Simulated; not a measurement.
# YAlSi: candidate structures, part 2 of 3

Aim: relax 2 candidate structures of YAlSi by the same steps and rank them by energy.

DFT PBEsol, scalar-relativistic, plane waves, PAW.

### Step 6. Rough relaxation on the coarse mesh (candidate B)

input.yaml reads:

```yaml
crystal:
  lattice:
    - [4.0160358474, 0.0, 0.0]
    - [0.0, 4.0160358474, 0.0]
    - [0.0, 0.0, 6.9287006895]
  atoms:
    - { symbol: "Y", position: [0.5, 0.0, 0.2305] }
    - { symbol: "Y", position: [0.0, 0.5, 0.7695] }
    - { symbol: Al, position: [0.5, 0.0, 0.648] }
    - { symbol: Al, position: [0.0, 0.5, 0.352] }
    - { symbol: Si, position: [0.0, 0.0, 0.0] }
    - { symbol: Si, position: [0.5, 0.5, 0.0] }
basis:
  ecutwfc: 420
kpoints:
  mp_grid: { grid: [4, 4, 4] }
hamiltonian:
  xc: pbesol
scf:
  occupations: { method: gaussian, width: 0.1 }
  lower_state_search: "off"
output:
  forces: true
  stress: true
  eigenvalues: true
relax:
  adjacent_minimum: "off"
  f_tol: 0.04
  max_steps: 70
  cell: { stress_tol: 0.4 }
```

On the command line:

```sh
dft run input.yaml --threads 1 --pin off --max-ram 2560MiB --backend cpu --events-out ev --progress --plain --runs-dir out
```

Log:

```text
Warning: RAYON_NUM_THREADS=1 ignored (pool sized by the plan → 1); use --threads N
Engine: dft, aarch64-unknown-linux-gnu
Pseudopotentials: kind: paw
Pseudopotential: Y, paw, valence charge 11, recommended cutoff 420 eV (normal), Y.paw
Pseudopotential: Al, paw, valence charge 3, recommended cutoff 420 eV (normal), Al.paw
Pseudopotential: Si, paw, valence charge 4, recommended cutoff 420 eV (normal), Si.paw
Functional definition: PBEsol
  exchange = pbesol_x
  correlation = pbesol_c
Crystal: 6 atoms, lattice volume = 111.750 Å³
Basis set: ecut = 420 eV, 2167 PW (Γ), exchange–correlation on 54×54×96 points (8 copies of the dense FFT grid, shifted against one another)
Bands: 24, of which v1, the nominal top of the filled ones, is band 18 counted from 1 (17 counted from 0)
Symmetry: 16 space group operations
Space group: P4/nmm (ITA 129), of the structure as read, at distance tolerance 4.8e-5 Å
k-points: 18 of 64
Non-local potential: Y, projectors of the file, l = 0: 3, l = 1: 2, l = 2: 2, l = 3: 1
Non-local potential: Al, projectors of the file, l = 0: 2, l = 1: 2, l = 2: 1
Non-local potential: Si, projectors of the file, l = 0: 2, l = 1: 2, l = 2: 2
PAW form: soft (Blöchl's): semilocal exchange-correlation on the pseudo side does not see the compensation charge
PAW frozen core: Y, regenerated for the run's functional, and the local potential with it (the file was generated under x = pbe(κ = 0.804, μ = 0.2195149727645171), c = pbe(β = 0.06672455060314922))
PAW frozen core: Al, regenerated for the run's functional, and the local potential with it (the file was generated under x = pbe(κ = 0.804, μ = 0.2195149727645171), c = pbe(β = 0.06672455060314922))
PAW frozen core: Si, regenerated for the run's functional, and the local potential with it (the file was generated under x = pbe(κ = 0.804, μ = 0.2195149727645171), c = pbe(β = 0.06672455060314922))
PAW one-centre angular grid: Y, 590 points (default); XC on 64 Gauss nodes
PAW one-centre angular grid: Al, 110 points (default); XC on 64 Gauss nodes
PAW one-centre angular grid: Si, 110 points (default); XC on 64 Gauss nodes
Initial density: superposition of atomic densities (neutral atoms: chi_scale 0, normalization atom), corrected by the library's trained network
Initial wavefunctions: pseudopotential atomic-orbital guess
Functional: x = pbesol(κ = 0.804, μ = 0.12345679012345678), c = pbesol(β = 0.046)
SCF iter   1: F=—  HF=-9880.759430 eV  |F-HF|=—  |Δ(HF+E_count)|=         —  Δρ=4.65e-3  dr2=1.82e-2  ethr=1.77e-3  ⟨swp⟩=6.1  Hψ=2136  notcnv=0
preconditioner: auto → Kerker (q_TF=auto, 2.259 Å⁻¹)  [metal: Δε(μ)=0.110 eV  Ē_g=5.473 eV  σ=0.100 eV  W_gap=0.50  n_scr=20 (ndim 8)  ℏωp=15.7 eV  f_vac=0.000  D(μ)=4.56/eV (n_scr^D=36)]
SCF iter   2: F=—  HF=-9880.757678 eV  |F-HF|=—  |Δ(HF+E_count)|=   1.75e-3  Δρ=2.75e-3  dr2=6.82e-3  ethr=5.07e-5  ⟨swp⟩=1.2  Hψ=580  notcnv=0
SCF iter   3: F=—  HF=-9880.756453 eV  |F-HF|=—  |Δ(HF+E_count)|=   1.23e-3  Δρ=2.96e-4  dr2=9.19e-5  ethr=1.90e-5  ⟨swp⟩=2.6  Hψ=694  notcnv=0
SCF iter   4: F=—  HF=-9880.756439 eV  |F-HF|=—  |Δ(HF+E_count)|=   1.38e-5  Δρ=6.19e-5  dr2=6.30e-6  ethr=2.55e-7  ⟨swp⟩=2.4  Hψ=630  notcnv=0
SCF iter   5: F=—  HF=-9880.756438 eV  |F-HF|=—  |Δ(HF+E_count)|=   7.06e-7  Δρ=1.69e-5  dr2=3.80e-7  ethr=1.75e-8  ⟨swp⟩=1.8  Hψ=498  notcnv=0
SCF iter   6: F=-9880.756438 eV  HF=-9880.756438 eV  |F-HF|=5.91e-9  |Δ(HF+E_count)|=   3.97e-8  Δρ=2.67e-6  dr2=1.32e-8  ethr=2.78e-10  ⟨swp⟩=6.8  Hψ=1790  notcnv=0
SCF 1 converged in 6 iterations: F = -9880.756438 eV  dr2 = 1.32e-8
relax step   1: F+E_penalty+E_count = -9880.75643844 eV  Δ(F+E_penalty+E_count) = +0.000e0 eV  max|allowed force component| = 3.888e0 eV/Å  Δτ_max = 0.0000 Å  P = +16.686 GPa  Ω = 111.750 Å³  (6 SCF iters, dr2 threshold 1.00e-7 eV, accepted)
Crystal: 6 atoms, lattice volume = 121.258 Å³
Basis set: ecut = 420 eV, 2375 PW (Γ), exchange–correlation on 54×54×96 points (8 copies of the dense FFT grid, shifted against one another)
Initial density: handed on by an earlier stage of this run
Initial wavefunctions: those handed on with the density
SCF iter   1: F=—  HF=-9882.930924 eV  |F-HF|=—  |Δ(HF+E_count)|=         —  Δρ=1.82e-2  dr2=3.33e0  ethr=3.10e-3  ⟨swp⟩=6.3  Hψ=2082  notcnv=0
preconditioner: auto → Kerker (q_TF=auto, 2.228 Å⁻¹)  [metal: Δε(μ)=0.092 eV  Ē_g=5.234 eV  σ=0.100 eV  W_gap=0.44  n_scr=20 (ndim 8)  ℏωp=15.1 eV  f_vac=0.000  D(μ)=3.94/eV (n_scr^D=36)]
SCF iter   2: F=—  HF=-9882.586982 eV  |F-HF|=—  |Δ(HF+E_count)|=   3.44e-1  Δρ=8.22e-3  dr2=7.31e-1  ethr=3.10e-3  ⟨swp⟩=1.5  Hψ=591  notcnv=0  defer=5
SCF iter   3: F=—  HF=-9882.495361 eV  |F-HF|=—  |Δ(HF+E_count)|=   9.16e-2  Δρ=1.54e-3  dr2=4.80e-3  ethr=2.03e-3  ⟨swp⟩=2.3  Hψ=569  notcnv=0  defer=16
SCF iter   4: F=—  HF=-9882.494015 eV  |F-HF|=—  |Δ(HF+E_count)|=   1.35e-3  Δρ=3.69e-4  dr2=8.08e-4  ethr=1.33e-5  ⟨swp⟩=2.1  Hψ=748  notcnv=0  defer=16
SCF iter   5: F=—  HF=-9882.493908 eV  |F-HF|=—  |Δ(HF+E_count)|=   1.07e-4  Δρ=1.24e-4  dr2=2.99e-5  ethr=2.24e-6  ⟨swp⟩=2.1  Hψ=522  notcnv=0  defer=16
SCF iter   6: F=—  HF=-9882.493965 eV  |F-HF|=—  |Δ(HF+E_count)|=   5.70e-5  Δρ=2.14e-5  dr2=7.64e-7  ethr=8.30e-8  ⟨swp⟩=2.4  Hψ=607  notcnv=0  defer=16
SCF iter   7: F=-9882.493965 eV  HF=-9882.493965 eV  |F-HF|=2.86e-8  |Δ(HF+E_count)|=   1.80e-7  Δρ=4.22e-6  dr2=4.11e-8  ethr=1.67e-9  ⟨swp⟩=8.3  Hψ=1905  notcnv=0
SCF 2 converged in 7 iterations: F = -9882.493965 eV  dr2 = 4.11e-8
relax step   2: F+E_penalty+E_count = -9882.49396467 eV  Δ(F+E_penalty+E_count) = -1.738e0 eV  max|allowed force component| = 1.667e0 eV/Å  Δτ_max = 0.1943 Å  P = +3.888 GPa  Ω = 121.258 Å³  energy of the carried Pulay correction = -1.457e-3 eV  (7 SCF iters, dr2 threshold 6.00e-7 eV, accepted)
Crystal: 6 atoms, lattice volume = 123.593 Å³
Basis set: ecut = 420 eV, 2385 PW (Γ), exchange–correlation on 54×54×96 points (8 copies of the dense FFT grid, shifted against one another)
SCF iter   1: F=—  HF=-9883.723291 eV  |F-HF|=—  |Δ(HF+E_count)|=         —  Δρ=1.53e-2  dr2=2.27e0  ethr=3.10e-3  ⟨swp⟩=6.7  Hψ=2058  notcnv=0
preconditioner: auto → Resta (q_TF=auto, 2.221 Å⁻¹)  ε∞=8.8  [insulator: Δε(μ)=0.142 eV  Ē_g=5.338 eV  σ=0.100 eV  W_gap=0.68  n_scr=20 (ndim 8)  ℏωp=14.9 eV  f_vac=0.000  D(μ)=1.15/eV (n_scr^D=2)  ε∞_Penn≈8.8]
SCF iter   2: F=—  HF=-9883.403200 eV  |F-HF|=—  |Δ(HF+E_count)|=   3.20e-1  Δρ=4.59e-3  dr2=1.31e-1  ethr=3.10e-3  ⟨swp⟩=2.6  Hψ=715  notcnv=0  defer=12
preconditioner: auto → Kerker (q_TF=auto, 2.221 Å⁻¹)  [metal: Δε(μ)=0.009 eV  Ē_g=5.409 eV  σ=0.100 eV  W_gap=0.05  n_scr=20 (ndim 8)  ℏωp=14.9 eV  f_vac=0.000  D(μ)=2.87/eV (n_scr^D=16)]
SCF iter   3: F=—  HF=-9883.385160 eV  |F-HF|=—  |Δ(HF+E_count)|=   1.80e-2  Δρ=1.57e-3  dr2=4.50e-3  ethr=3.64e-4  ⟨swp⟩=2.0  Hψ=502  notcnv=0  defer=13
SCF iter   4: F=—  HF=-9883.384021 eV  |F-HF|=—  |Δ(HF+E_count)|=   1.14e-3  Δρ=4.93e-4  dr2=2.09e-3  ethr=1.25e-5  ⟨swp⟩=2.3  Hψ=650  notcnv=0  defer=13
SCF iter   5: F=—  HF=-9883.383750 eV  |F-HF|=—  |Δ(HF+E_count)|=   2.71e-4  Δρ=9.29e-5  dr2=2.88e-5  ethr=5.80e-6  ⟨swp⟩=2.0  Hψ=520  notcnv=0  defer=13
SCF iter   6: F=—  HF=-9883.383814 eV  |F-HF|=—  |Δ(HF+E_count)|=   6.32e-5  Δρ=2.72e-5  dr2=2.45e-6  ethr=8.00e-8  ⟨swp⟩=2.3  Hψ=599  notcnv=0  defer=13
SCF iter   7: F=-9883.383813 eV  HF=-9883.383813 eV  |F-HF|=5.85e-8  |Δ(HF+E_count)|=   3.33e-7  Δρ=4.53e-6  dr2=8.43e-8  ethr=1.67e-9  ⟨swp⟩=8.3  Hψ=2056  notcnv=0
SCF 3 converged in 7 iterations: F = -9883.383813 eV  dr2 = 8.43e-8
relax step   3: F+E_penalty+E_count = -9883.38381324 eV  Δ(F+E_penalty+E_count) = -8.898e-1 eV  max|allowed force component| = 1.051e0 eV/Å  Δτ_max = 0.1950 Å  P = -1.285 GPa  Ω = 123.593 Å³  energy of the carried Pulay correction = -1.796e-3 eV  (7 SCF iters, dr2 threshold 6.00e-7 eV, accepted)
[... from here on, the SCF cycles and remarks between the steps are left out ...]
relax step   4: F+E_penalty+E_count = -9883.90966365 eV  Δ(F+E_penalty+E_count) = -5.259e-1 eV  max|allowed force component| = 1.031e0 eV/Å  Δτ_max = 0.1950 Å  P = -1.242 GPa  Ω = 121.166 Å³  energy of the carried Pulay correction = -1.443e-3 eV  (6 SCF iters, dr2 threshold 6.00e-7 eV, accepted)
relax step   5: F+E_penalty+E_count = -9884.37614089 eV  Δ(F+E_penalty+E_count) = -4.665e-1 eV  max|allowed force component| = 7.093e-1 eV/Å  Δτ_max = 0.1949 Å  P = -0.414 GPa  Ω = 118.781 Å³  energy of the carried Pulay correction = -1.089e-3 eV  (6 SCF iters, dr2 threshold 6.00e-7 eV, accepted)
relax step   6: F+E_penalty+E_count = -9884.53904646 eV  Δ(F+E_penalty+E_count) = -1.629e-1 eV  max|allowed force component| = 4.688e-1 eV/Å  Δτ_max = 0.1653 Å  P = +0.048 GPa  Ω = 117.935 Å³  energy of the carried Pulay correction = -9.612e-4 eV  (6 SCF iters, dr2 threshold 6.00e-7 eV, accepted)
relax step   7: F+E_penalty+E_count = -9884.56709938 eV  Δ(F+E_penalty+E_count) = -2.805e-2 eV  max|allowed force component| = 1.439e-1 eV/Å  Δτ_max = 0.0396 Å  P = +0.401 GPa  Ω = 117.696 Å³  energy of the carried Pulay correction = -9.251e-4 eV  (5 SCF iters, dr2 threshold 6.00e-7 eV, accepted)
relax step   8: F+E_penalty+E_count = -9884.57677774 eV  Δ(F+E_penalty+E_count) = -9.678e-3 eV  max|allowed force component| = 2.833e-2 eV/Å  Δτ_max = 0.0215 Å  P = +0.281 GPa  Ω = 118.261 Å³  energy of the carried Pulay correction = -1.010e-3 eV  (6 SCF iters, dr2 threshold 6.00e-7 eV, accepted)
relax step   9: F+E_penalty+E_count = -9884.58012030 eV  Δ(F+E_penalty+E_count) = -3.343e-3 eV  max|allowed force component| = 1.210e-1 eV/Å  Δτ_max = 0.0247 Å  P = +0.146 GPa  Ω = 119.080 Å³  energy of the carried Pulay correction = -1.134e-3 eV  (5 SCF iters, dr2 threshold 6.00e-7 eV, accepted)
relax step  10: F+E_penalty+E_count = -9884.58227155 eV  Δ(F+E_penalty+E_count) = -2.151e-3 eV  max|allowed force component| = 2.578e-2 eV/Å  Δτ_max = 0.0130 Å  P = -0.152 GPa  Ω = 119.287 Å³  energy of the carried Pulay correction = -1.165e-3 eV  (5 SCF iters, dr2 threshold 6.00e-7 eV, accepted)
Basis set: ecut = 420 eV, 2295 PW (Γ), exchange–correlation on 60×60×96 points (8 copies of the dense FFT grid, shifted against one another)
Initial wavefunctions: pseudopotential atomic-orbital guess (no wavefunctions were taken with the density)
iter 1 solved again at ethr=1.27e-6 eV; its pass at ethr=3.10e-3 eV (dr2=4.58e-4 eV) is discarded
SCF iter   1: F=—  HF=-9884.584424 eV  |F-HF|=—  |Δ(HF+E_count)|=         —  Δρ=6.13e-5  dr2=4.74e-7  ethr=1.27e-6  ⟨swp⟩=2.7  Hψ=3123  notcnv=0
eigensolver tolerance schedule: the retry pair's looser diagonalisation over-reported the residual by 965.88 of it (diagonalisation noise at 0.66 of the residual, at the tolerance the schedule requests for it); recorded, not acted on — ethr = c·dr2/N_el stays at c = 1.0e-1
preconditioner: auto → Resta (q_TF=auto, 2.234 Å⁻¹)  ε∞=7.9  [insulator: Δε(μ)=0.234 eV  Ē_g=5.805 eV  σ=0.100 eV  W_gap=0.54  n_scr=20 (ndim 8)  ℏωp=15.2 eV  f_vac=0.000  D(μ)=2.07/eV (n_scr^D=14)  ε∞_Penn≈7.9]
SCF iter   2: F=—  HF=-9884.584460 eV  |F-HF|=—  |Δ(HF+E_count)|=   3.57e-5  Δρ=3.21e-5  dr2=1.11e-7  ethr=1.32e-9  ⟨swp⟩=2.2  Hψ=645  notcnv=0
SCF iter   3: F=-9884.584460 eV  HF=-9884.584460 eV  |F-HF|=2.54e-9  |Δ(HF+E_count)|=   4.19e-7  Δρ=2.69e-6  dr2=1.86e-9  ethr=1.07e-11  ⟨swp⟩=4.3  Hψ=1998  notcnv=0
SCF 11 converged in 3 iterations: F = -9884.584460 eV  dr2 = 1.86e-9
relax step  11: F+E_penalty+E_count = -9884.58446010 eV  Δ(F+E_penalty+E_count) = -2.189e-3 eV  max|allowed force component| = 2.577e-2 eV/Å  Δτ_max = 0.0000 Å  P = -0.124 GPa  Ω = 119.287 Å³  stress off target by 1.34e-1 GPa  SCF on the basis re-selected at this cell (its energy is not comparable with the rows above)  (3 SCF iters)
basis re-selected at this cell: Δ(F+E_penalty+E_count) = -2.189e-3 eV, ΔP = +0.028 GPa vs the last step (what re-selecting the basis moved, of the pressure what is left beyond the Pulay correction that the steps carried, after the strain that the cell walked since its last selection, with what the two solves' SCF thresholds leave and, on support functions, any second-order correction that the steps lacked; it is no measure of the basis error at this ecutwfc). The dense FFT grid was sized anew with the basis: this SCF ran on 30×30×48 points, the steps before it on 27×27×48, so part of this shift can come from that change (see relax.cell in the input reference). This SCF's stress stands 1.34e-1 GPa from its target on what of the cell is left free (relax.cell.stress_tol is 4.00e-1 GPa) and its largest allowed force component is 2.58e-2 eV/Å (relax.f_tol is 4.00e-2 eV/Å): within both
SCF converged after 3 iterations
Free energy (F): -9884.584460 eV
Harris-Foulkes:  -9884.584460 eV  (|F-HF|=2.54e-9)
Internal energy: -9884.574116 eV  (E = F + TS)
E sigma→0 (E₀):  -9884.579288 eV
Entropy (-TS):   -0.010344 eV (-1.724 meV/atom)
Fermi energy:    9.932059 eV
--- Per-component energies (eV) ---
  E_band       = -164.504999
  E_kinetic    = 740.900042
  E_local      = -1274.913404  (includes V_loc(G=0)·N_el)
  E_nonlocal   = 175.912111
  E_hartree    = 433.724117
  E_xc         = -534.922739
  E_vxc        = -552.655131  (∫ρ·V_xc dr)
  E_paw        = -7454.017514  (= ΣΔE_a)
  E_vpaw       = -121.197345  (= ΣTr[D̂ρ^β])
  E_aug_tail   = 0.000014  (compensation charges beyond the density's cutoff)
  E_ewald      = -1971.655687
  E_core_change = 0.398945  (= ΣΔE_core)
  E_smearing   = -0.010344  (= −TS)
  E_closure    = -0.000000  (closes the sum)
  Σ components = -9884.584460   (vs F -9884.584460, Δ=0.00e0)
--- Forces (eV/Å), atoms counted from 1 ---
  atom   1  Y      0.00000000     0.00000000    -0.02576615
  atom   2  Y      0.00000000     0.00000000     0.02576615
  atom   3  Al     0.00000000     0.00000000     0.02498445
  atom   4  Al     0.00000000     0.00000000    -0.02498445
  atom   5  Si     0.00000000     0.00000000     0.00000000
  atom   6  Si     0.00000000     0.00000000     0.00000000
  max |Σ_I F_I| component: 0.00e0 eV/Å
--- Stress (GPa, compression-positive) ---
       -0.118880       0.000000       0.000000
        0.000000      -0.118880       0.000000
        0.000000       0.000000      -0.134424
  P = ⅓ Tr σ = -0.1241 GPa (-1.241 kbar)
--- Band table (eV; the first three rows and the last of 18) ---
  k-point 0: bands = ["-32.3570", "-32.3367", "-12.5217", "-12.4572", "-12.4572", "-12.3899", "-12.3767", "-12.3767", "-1.6613", "3.0001", "4.7079", "5.2808", "5.8730", "5.8730", "8.2968", "8.7357", "9.9243", "10.1583", "10.1583", "10.6036", "11.3582", "11.4886", "11.4886", "11.5529"]
  k-point 1: bands = ["-32.3568", "-32.3368", "-12.5118", "-12.4559", "-12.4559", "-12.4011", "-12.3780", "-12.3780", "-1.6051", "2.6975", "4.7390", "5.7031", "5.8554", "5.8554", "8.0069", "8.6198", "9.3796", "10.3161", "10.3161", "11.1927", "11.1927", "11.2794", "11.4846", "12.3496"]
  k-point 2: bands = ["-32.3567", "-32.3370", "-12.4995", "-12.4547", "-12.4547", "-12.4149", "-12.3793", "-12.3793", "-1.5456", "2.4413", "4.7718", "5.8382", "5.8382", "6.2121", "7.7795", "7.9033", "9.7121", "10.4873", "10.4873", "11.0336", "11.0336", "11.7440", "11.9874", "12.2725"]
  k-point 17: bands = ["-32.3403", "-32.3403", "-12.5462", "-12.5462", "-12.4406", "-12.4406", "-12.4327", "-12.4327", "1.5621", "1.5621", "2.9016", "2.9016", "6.3889", "6.3889", "6.5328", "6.5328", "9.5396", "9.5396", "12.1523", "12.1523", "12.2180", "12.2180", "13.4573", "13.4573"]
--- Relaxed structure (10 steps of the walk, 10 accepted, 1 SCFs on fresh bases) ---
  F+E_penalty+E_count = -9884.58446010 eV   max|allowed force component| = 2.577e-2 eV/Å   (the final SCF, on the basis selected at the relaxed cell)
  cell:  # Å, volume = 119.2871 Å³
    - [4.186806458407395, -2.8527884638951136e-33, 0.0]
    - [-2.5316302199385834e-33, 4.186806458407395, 0.0]
    - [0.0, 0.0, 6.804993528890588]
  atoms:
    - { symbol: Y, position: [0.5, -3.863642163677241e-37, 0.32251765930821547] }
    - { symbol: Y, position: [1.671903336282185e-35, 0.5, 0.6774823406917844] }
    - { symbol: Al, position: [0.5, -1.5337488589143233e-36, 0.7674111057227222] }
    - { symbol: Al, position: [-8.991749035467197e-36, 0.5, 0.23258889427727766] }
    - { symbol: Si, position: [-5.7603392258461775e-36, 4.086094288252675e-36, -1.9194863864317485e-18] }
    - { symbol: Si, position: [0.5, 0.5, -1.9194863864317485e-18] }
```

It took 40 s on 1 thread of Arm Neoverse V1, shared host; peak memory 0.38 GiB.

The steps of the relaxation:

```
step  E - E(step 1) (eV/cell)  largest force component (eV/Å)  pressure (GPa)  volume (Å³)
   1                   0.0000                          3.8882           16.69       111.75
   2                  -1.7375                          1.6668            3.89       121.26
   3                  -2.6274                          1.0512           -1.29       123.59
   4                  -3.1532                          1.0314           -1.24       121.17
   5                  -3.6197                          0.7093           -0.41       118.78
   6                  -3.7826                          0.4688            0.05       117.93
   7                  -3.8107                          0.1439            0.40       117.70
   8                  -3.8203                          0.0283            0.28       118.26
   9                  -3.8237                          0.1210            0.15       119.08
  10                  -3.8258                          0.0258           -0.15       119.29
  11                  -3.8280                          0.0258           -0.12       119.29
```

Step 1 is the start. Step 11 repeats the geometry before it on a plane-wave basis chosen anew for that cell, so its energy need not be comparable with the rows above.

|  | before | after | change |
| --- | --- | --- | --- |
| a (Å) | 4.016 | 4.187 | +4.3 % |
| b (Å) | 4.016 | 4.187 | +4.3 % |
| c (Å) | 6.929 | 6.805 | -1.8 % |
| volume (Å³/atom) | 18.62 | 19.88 | +6.7 % |
| shortest distance (Å) | 2.566 | 2.624 | +2.3 % |
| space group (0.01 Å) | P4/nmm | P4/nmm | same |

The run keeps the 16 symmetry operations of the start, so it could not have lowered the symmetry.

(Continued in part 3 of 3.)
